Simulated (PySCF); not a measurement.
# CH5Ge (SMILES [CH2][GeH3]), step by step, part 3 of 4

PySCF 2.14.0. The steps go on from the part before.

## Step 6: A single-point energy at UBP86-D3(BJ)/6-31G(d) (Cartesian functions, COSMO toluene) (run 5)

Contents of geometry.xyz:

```xyz
7

C     -0.270735    -1.151057     0.159346
Ge     0.214114     0.703316    -0.032401
H     -1.288478    -1.429824     0.359199
H      0.397847    -1.925393    -0.167600
H     -0.436176    -0.303096    -1.168092
H     -0.644222     1.641670     0.788773
H      1.704543     0.952777     0.057065
```

Contents of job.py:

```python
from pyscf import gto, dft, solvent

mol = gto.M(
    atom='geometry.xyz',
    charge=0,
    max_memory=1860,
    spin=1,
    basis='6-31g*',
    verbose=4,
    cart=True,
)

mf = dft.UKS(mol, xc='bp86')
mf = mf.PCM()
mf.with_solvent.method = 'COSMO'
mf.with_solvent.eps = 2.3741  # toluene
mf.max_cycle = 100
mf.disp = 'd3bj'
mf = mf.newton()
mf.kernel()

etot = mf.e_tot
print('E(%s) = %.9f' % ('BP86', etot))
mf.analyze()
```

The run is started by

```console
OMP_NUM_THREADS=1 python job.py
```

The log of the run:

```text
PySCF version 2.14.0

[INPUT] num. atoms = 7
[INPUT] num. electrons = 43
[INPUT] charge = 0
[INPUT] spin (= nelec alpha-beta = 2S) = 1
[INPUT] symmetry False subgroup None
[INPUT] Mole.unit = angstrom
[INPUT] Cartesian GTO integrals (6d 10f)
[INPUT] Symbol           X                Y                Z      unit          X                Y                Z       unit  Magmom
[INPUT]  1 C     -0.270735000000  -1.151057000000   0.159346000000 AA   -0.511615002334  -2.175182483763   0.301120299045 Bohr   0.0
[INPUT]  2 Ge     0.214114000000   0.703316000000  -0.032401000000 AA    0.404616819435   1.329074619025  -0.061229016162 Bohr   0.0
[INPUT]  3 H     -1.288478000000  -1.429824000000   0.359199000000 AA   -2.434870537527  -2.701975766330   0.678787734218 Bohr   0.0
[INPUT]  4 H      0.397847000000  -1.925393000000  -0.167600000000 AA    0.751821869480  -3.638465452155  -0.316718098477 Bohr   0.0
[INPUT]  5 H     -0.436176000000  -0.303096000000  -1.168092000000 AA   -0.824253182108  -0.572768429451  -2.207373968295 Bohr   0.0
[INPUT]  6 H     -0.644222000000   1.641670000000   0.788773000000 AA   -1.217403143420   3.102306686915   1.490564944452 Bohr   0.0
[INPUT]  7 H      1.704543000000   0.952777000000   0.057065000000 AA    3.221119437545   1.800487587785   0.107837221298 Bohr   0.0

nuclear repulsion = 110.323642013927
number of shells = 28
number of NR pGTOs = 148
number of NR cGTOs = 60
basis = 6-31g*
ecp = {}

******** <class 'pyscf.soscf.newton_ah.SecondOrderPCMUKS'> ********
method = SecondOrderPCMUKS
initial guess = minao
damping factor = 0
level_shift factor = 0
DIIS = <class 'pyscf.scf.diis.CDIIS'>
diis_start_cycle = 1
diis_space = 8
diis_damp = 0
SCF conv_tol = 1e-09
SCF conv_tol_grad = None
SCF max_cycles = 100
direct_scf = True
direct_scf_tol = 1e-13
number electrons alpha = 22  beta = 21
XC library pyscf.dft.libxc version 7.0.0
    S. Lehtola, C. Steigemann, M. J.T. Oliveira, and M. A.L. Marques.,  SoftwareX 7, 1–5 (2018)
XC functionals = bp86
    A. D. Becke.,  Phys. Rev. A 38, 3098 (1988)
    J. P. Perdew.,  Phys. Rev. B 33, 8822 (1986)
radial grids:
    Treutler-Ahlrichs [JCP 102, 346 (1995); DOI:10.1063/1.469408] (M4) radial grids

becke partition: Becke, JCP 88, 2547 (1988); DOI:10.1063/1.454033
pruning grids: <function nwchem_prune>
grids dens level: 3
symmetrized grids: False
atomic radii adjust function: <function treutler_atomic_radii_adjust>
small_rho_cutoff = 0
******** <class 'pyscf.solvent.pcm.PCM'> (In testing) ********

WARN: PCM is an experimental feature. It is still in testing.
Features and APIs may be changed in the future.

lebedev_order = 29 (302 grids per sphere)
eps = 2.3741
frozen = False
******** <class 'pyscf.solvent._attach_solvent.PCMUKS'> Newton solver flags ********
SCF tol = 1e-09
conv_tol_grad = None
max. SCF cycles = 100
direct_scf = True
direct_scf_tol = 1e-13
max_cycle_inner = 12
max_stepsize = 0.05
ah_start_tol = 1e+09
ah_level_shift = 0
ah_conv_tol = 1e-12
ah_lindep = 1e-14
ah_start_cycle = 1
ah_max_cycle = 40
ah_grad_trust_region = 2.5
kf_interval = 4
kf_trust_region = 5
canonicalization = True
Set conv_tol_grad to 3.16228e-05
tot grids = 83800
PCM E_diel = -0.000159903857329603
[... the frontier-level lines of each cycle are left out ...]


PCM E_diel = -0.00246955247851726
Solvent Energy = -0.00246955247851726
Calc dispersion correction with DFTD3.
Parameters: xc=bp86, version=d3bj, atm=False
Initial guess E= -2117.88902791813  |g|= 0.558427
PCM E_diel = -0.000782694379280262
PCM E_diel = -0.000977811928594963
PCM E_diel = -0.000946014894089354
Solvent Energy = -0.000946014894089354
macro= 0  E= -2117.96915916682  delta_E= -0.0801312  |g|= 0.034281  3 KF 12 JK
PCM E_diel = -0.000823273972137631
PCM E_diel = -0.000834154043922833
PCM E_diel = -0.000832670775582097
Solvent Energy = -0.000832670775582097
macro= 1  E= -2117.97239077173  delta_E= -0.0032316  |g|= 0.000871938  3 KF 13 JK
PCM E_diel = -0.000833091458627212
PCM E_diel = -0.000833052623089802
Solvent Energy = -0.000833052623089802
macro= 2  E= -2117.97239082717  delta_E= -5.54323e-08  |g|= 2.60212e-05  2 KF 6 JK
PCM E_diel = -0.000833021758947604
Solvent Energy = -0.000833021758947604
macro= 3  E= -2117.97239082736  delta_E= -1.96906e-10  |g|= 1.2618e-05  1 KF 3 JK
Canonicalize SCF orbitals
macro X = 4  E=-2117.97239082736  |g|= 1.2618e-05  total 10 KF 39 JK
converged SCF energy = -2117.97239082736  <S^2> = 0.75758901  2S+1 = 2.0075747
E(BP86) = -2117.972390827
**** SCF Summaries ****
Total Energy =                       -2117.972390827363142
Nuclear Repulsion Energy =             110.323642013927270
One-electron Energy =                -3167.197018216763354
Two-electron Energy =                  938.907781598498445
Two-electron Coulomb Energy =         1025.361967110009573
DFT Exchange-Correlation Energy =      -86.454185511511170
Empirical Dispersion Energy =           -0.005963201266606
**** MO energy ****
                             alpha | beta                alpha | beta
MO #1   energy= -397.188822153907  | -397.188338335611  occ= 1 | 1
MO #2   energy= -49.2097089725354  | -49.209484500027   occ= 1 | 1
MO #3   energy= -43.8259087310452  | -43.8251890678016  occ= 1 | 1
MO #4   energy= -43.8250627118421  | -43.8248635650767  occ= 1 | 1
MO #5   energy= -43.825053586962   | -43.8247858321321  occ= 1 | 1
MO #6   energy= -9.92476370930997  | -9.91678162047519  occ= 1 | 1
MO #7   energy= -5.9871031663671   | -5.98640494514947  occ= 1 | 1
MO #8   energy= -4.20342335911372  | -4.20260314194643  occ= 1 | 1
MO #9   energy= -4.20123682514756  | -4.20088549161179  occ= 1 | 1
MO #10  energy= -4.20085325586922  | -4.19961848181809  occ= 1 | 1
MO #11  energy= -1.09188895472966  | -1.09106435873849  occ= 1 | 1
MO #12  energy= -1.09140866313605  | -1.09078362483118  occ= 1 | 1
MO #13  energy= -1.09036194505465  | -1.0883065022157   occ= 1 | 1
MO #14  energy= -1.08877315342876  | -1.08642297462752  occ= 1 | 1
MO #15  energy= -1.08693418093094  | -1.08526036431075  occ= 1 | 1
MO #16  energy= -0.635944821465734 | -0.618673326326722 occ= 1 | 1
MO #17  energy= -0.489390472122413 | -0.478648026378133 occ= 1 | 1
MO #18  energy= -0.383980621601918 | -0.378478214705612 occ= 1 | 1
MO #19  energy= -0.363508144853721 | -0.354842890144404 occ= 1 | 1
MO #20  energy= -0.311778650274201 | -0.305979276373852 occ= 1 | 1
MO #21  energy= -0.259158567154649 | -0.245557817042256 occ= 1 | 1
MO #22  energy= -0.135807078068362 | -0.0898291356101493 occ= 1 | 0
MO #23  energy= -0.0215556715887756 | -0.00669496269935986 occ= 0 | 0
MO #24  energy= 0.0281364867919531 | 0.0376639675880217 occ= 0 | 0
MO #25  energy= 0.0478470562851903 | 0.0534880866838165 occ= 0 | 0
MO #26  energy= 0.0586207944390584 | 0.0665518491482613 occ= 0 | 0
MO #27  energy= 0.0936727721239313 | 0.104772381981813  occ= 0 | 0
MO #28  energy= 0.116185395873297  | 0.119322000576861  occ= 0 | 0
MO #29  energy= 0.150829033745618  | 0.16149049559216   occ= 0 | 0
MO #30  energy= 0.170633807507102  | 0.17847055898464   occ= 0 | 0
MO #31  energy= 0.200813458213121  | 0.206620607643023  occ= 0 | 0
MO #32  energy= 0.220551611383641  | 0.23066917697506   occ= 0 | 0
MO #33  energy= 0.392403551782429  | 0.405732343849435  occ= 0 | 0
MO #34  energy= 0.460111025949088  | 0.472242132407697  occ= 0 | 0
MO #35  energy= 0.506334147694288  | 0.521449925444381  occ= 0 | 0
MO #36  energy= 0.522196687810322  | 0.541671599412132  occ= 0 | 0
MO #37  energy= 0.557402455052103  | 0.56440307920687   occ= 0 | 0
MO #38  energy= 0.580733098039693  | 0.614713459624615  occ= 0 | 0
MO #39  energy= 0.686445829533488  | 0.698483742495004  occ= 0 | 0
MO #40  energy= 0.757121159659419  | 0.765026137612599  occ= 0 | 0
MO #41  energy= 0.795277783737789  | 0.797909952752834  occ= 0 | 0
MO #42  energy= 0.855279721157463  | 0.858081334774186  occ= 0 | 0
MO #43  energy= 0.87603087443853   | 0.886455024949922  occ= 0 | 0
MO #44  energy= 0.953650847333913  | 0.968150689466315  occ= 0 | 0
MO #45  energy= 1.06530644124778   | 1.07572586408194   occ= 0 | 0
MO #46  energy= 1.0788758822369    | 1.08660750517317   occ= 0 | 0
MO #47  energy= 1.13961240630999   | 1.14636660711406   occ= 0 | 0
MO #48  energy= 1.59300468780774   | 1.63478203074645   occ= 0 | 0
MO #49  energy= 1.7046503416184    | 1.74275045549554   occ= 0 | 0
MO #50  energy= 1.98526192528255   | 2.02713514728909   occ= 0 | 0
MO #51  energy= 2.01962760252613   | 2.03865849852155   occ= 0 | 0
MO #52  energy= 2.16086357785454   | 2.16705786859142   occ= 0 | 0
MO #53  energy= 3.21305462972335   | 3.21925969136482   occ= 0 | 0
MO #54  energy= 3.25558852971538   | 3.26332204137253   occ= 0 | 0
MO #55  energy= 3.2910948790433    | 3.29707796764018   occ= 0 | 0
MO #56  energy= 3.34945848859223   | 3.35167545435825   occ= 0 | 0
MO #57  energy= 3.35705118363995   | 3.35955902821767   occ= 0 | 0
MO #58  energy= 3.7889883130708    | 3.79842257059423   occ= 0 | 0
MO #59  energy= 4.03595509231547   | 4.06314970067168   occ= 0 | 0
MO #60  energy= 86.1808582442666   | 86.182449942115    occ= 0 | 0

To work with the spin densities directly, `use mulliken_meta_spin()` only printing them here.

 ** Mulliken spin pop alpha/beta on meta-lowdin orthogonal AOs **
 ** Mulliken Spin Density (per AO)  **
spin_pop of  0  C 1s       -0.00001
spin_pop of  0  C 2s        0.02143
spin_pop of  0  C 3s       -0.00007
spin_pop of  0  C 2px       0.03914
spin_pop of  0  C 2py       0.03896
spin_pop of  0  C 2pz       0.50682
spin_pop of  0  C 3px       0.00046
spin_pop of  0  C 3py       0.00029
spin_pop of  0  C 3pz       0.00867
spin_pop of  0  C 3dxx     -0.00006
spin_pop of  0  C 3dxy      0.00000
spin_pop of  0  C 3dxz     -0.00009
spin_pop of  0  C 3dyy     -0.00008
spin_pop of  0  C 3dyz      0.00001
spin_pop of  0  C 3dzz     -0.00024
spin_pop of  1 Ge 1s        0.00002
spin_pop of  1 Ge 2s        0.00239
spin_pop of  1 Ge 3s        0.01054
spin_pop of  1 Ge 4s        0.03885
spin_pop of  1 Ge 5s        0.00233
spin_pop of  1 Ge 2px       0.00000
spin_pop of  1 Ge 2py       0.00000
spin_pop of  1 Ge 2pz       0.00000
spin_pop of  1 Ge 3px      -0.00000
spin_pop of  1 Ge 3py      -0.00000
spin_pop of  1 Ge 3pz       0.00001
spin_pop of  1 Ge 4px       0.02125
spin_pop of  1 Ge 4py       0.00741
spin_pop of  1 Ge 4pz       0.31611
spin_pop of  1 Ge 5px       0.00003
spin_pop of  1 Ge 5py      -0.00017
spin_pop of  1 Ge 5pz       0.00039
spin_pop of  1 Ge 3dxx      0.00516
spin_pop of  1 Ge 3dxy     -0.00002
spin_pop of  1 Ge 3dxz     -0.00011
spin_pop of  1 Ge 3dyy      0.00519
spin_pop of  1 Ge 3dyz     -0.00010
spin_pop of  1 Ge 3dzz      0.00454
spin_pop of  1 Ge 4dxx     -0.00006
spin_pop of  1 Ge 4dxy      0.00009
spin_pop of  1 Ge 4dxz      0.00002
spin_pop of  1 Ge 4dyy     -0.00002
spin_pop of  1 Ge 4dyz      0.00046
spin_pop of  1 Ge 4dzz      0.00101
spin_pop of  1 Ge 5dxx     -0.00003
spin_pop of  1 Ge 5dxy      0.00004
spin_pop of  1 Ge 5dxz      0.00004
spin_pop of  1 Ge 5dyy     -0.00000
spin_pop of  1 Ge 5dyz      0.00022
spin_pop of  1 Ge 5dzz      0.00061
spin_pop of  2  H 1s       -0.01503
spin_pop of  2  H 2s        0.00007
spin_pop of  3  H 1s       -0.01504
spin_pop of  3  H 2s        0.00007
spin_pop of  4  H 1s       -0.06496
spin_pop of  4  H 2s       -0.00032
spin_pop of  5  H 1s        0.03143
spin_pop of  5  H 2s        0.00040
spin_pop of  6  H 1s        0.03154
spin_pop of  6  H 2s        0.00041
 ** Mulliken Spin Density (per atom)  **
spin density of  0 C =      0.61524
spin density of  1 Ge =      0.41619
spin density of  2 H =     -0.01496
spin density of  3 H =     -0.01497
spin density of  4 H =     -0.06527
spin density of  5 H =      0.03183
spin density of  6 H =      0.03195
 ** Mulliken pop alpha/beta on meta-lowdin orthogonal AOs **
 ** Mulliken pop       alpha | beta **
pop of  0  C 1s        0.99992 | 0.99993
pop of  0  C 2s        0.57775 | 0.55632
pop of  0  C 3s        0.00072 | 0.00079
pop of  0  C 2px       0.59189 | 0.55275
pop of  0  C 2py       0.54223 | 0.50327
pop of  0  C 2pz       0.78953 | 0.28271
pop of  0  C 3px       0.00220 | 0.00173
pop of  0  C 3py       0.00198 | 0.00169
pop of  0  C 3pz       0.00896 | 0.00029
pop of  0  C 3dxx      0.00046 | 0.00052
pop of  0  C 3dxy      0.00060 | 0.00060
pop of  0  C 3dxz      0.00020 | 0.00030
pop of  0  C 3dyy      0.00044 | 0.00053
pop of  0  C 3dyz      0.00056 | 0.00055
pop of  0  C 3dzz      0.00030 | 0.00054
pop of  1 Ge 1s        0.99959 | 0.99957
pop of  1 Ge 2s        0.96075 | 0.95836
pop of  1 Ge 3s        0.80446 | 0.79392
pop of  1 Ge 4s        0.22106 | 0.18221
pop of  1 Ge 5s        0.00378 | 0.00145
pop of  1 Ge 2px       1.00000 | 1.00000
pop of  1 Ge 2py       1.00000 | 1.00000
pop of  1 Ge 2pz       1.00000 | 1.00000
pop of  1 Ge 3px       0.99997 | 0.99997
pop of  1 Ge 3py       0.99997 | 0.99997
pop of  1 Ge 3pz       0.99997 | 0.99996
pop of  1 Ge 4px       0.44229 | 0.42104
pop of  1 Ge 4py       0.38500 | 0.37759
pop of  1 Ge 4pz       0.62773 | 0.31163
pop of  1 Ge 5px       0.00558 | 0.00555
pop of  1 Ge 5py       0.00511 | 0.00528
pop of  1 Ge 5pz       0.00283 | 0.00244
pop of  1 Ge 3dxx      0.91798 | 0.91282
pop of  1 Ge 3dxy      0.99920 | 0.99921
pop of  1 Ge 3dxz      0.99928 | 0.99939
pop of  1 Ge 3dyy      0.91808 | 0.91289
pop of  1 Ge 3dyz      0.99923 | 0.99933
pop of  1 Ge 3dzz      0.92021 | 0.91567
pop of  1 Ge 4dxx      0.00142 | 0.00147
pop of  1 Ge 4dxy      0.00176 | 0.00166
pop of  1 Ge 4dxz      0.00125 | 0.00123
pop of  1 Ge 4dyy      0.00116 | 0.00119
pop of  1 Ge 4dyz      0.00289 | 0.00243
pop of  1 Ge 4dzz      0.00167 | 0.00065
pop of  1 Ge 5dxx      0.00059 | 0.00061
pop of  1 Ge 5dxy      0.00060 | 0.00056
pop of  1 Ge 5dxz      0.00056 | 0.00053
pop of  1 Ge 5dyy      0.00045 | 0.00045
pop of  1 Ge 5dyz      0.00113 | 0.00091
pop of  1 Ge 5dzz      0.00099 | 0.00038
pop of  2  H 1s        0.42230 | 0.43733
pop of  2  H 2s        0.00432 | 0.00426
pop of  3  H 1s        0.42230 | 0.43734
pop of  3  H 2s        0.00430 | 0.00423
pop of  4  H 1s        0.40514 | 0.47009
pop of  4  H 2s        0.00268 | 0.00300
pop of  5  H 1s        0.49521 | 0.46378
pop of  5  H 2s        0.00214 | 0.00174
pop of  6  H 1s        0.49525 | 0.46371
pop of  6  H 2s        0.00212 | 0.00172
In total            22.00000 | 21.00000
 ** Mulliken atomic charges   ( Nelec_alpha | Nelec_beta ) **
charge of  0C =     -0.42025  (     3.51775      2.90250 )
charge of  1Ge =     -0.03680  (    16.22649     15.81031 )
charge of  2H =      0.13179  (     0.42662      0.44158 )
charge of  3H =      0.13183  (     0.42660      0.44157 )
charge of  4H =      0.11909  (     0.40782      0.47309 )
charge of  5H =      0.03714  (     0.49735      0.46552 )
charge of  6H =      0.03720  (     0.49737      0.46543 )
Dipole moment(X, Y, Z, Debye): -0.16074, -0.50246, -0.04225
```

It took 22 s on 1 thread of Arm Neoverse V2, shared host; peak memory 0.43 GiB.

[end of part 3 of 4]
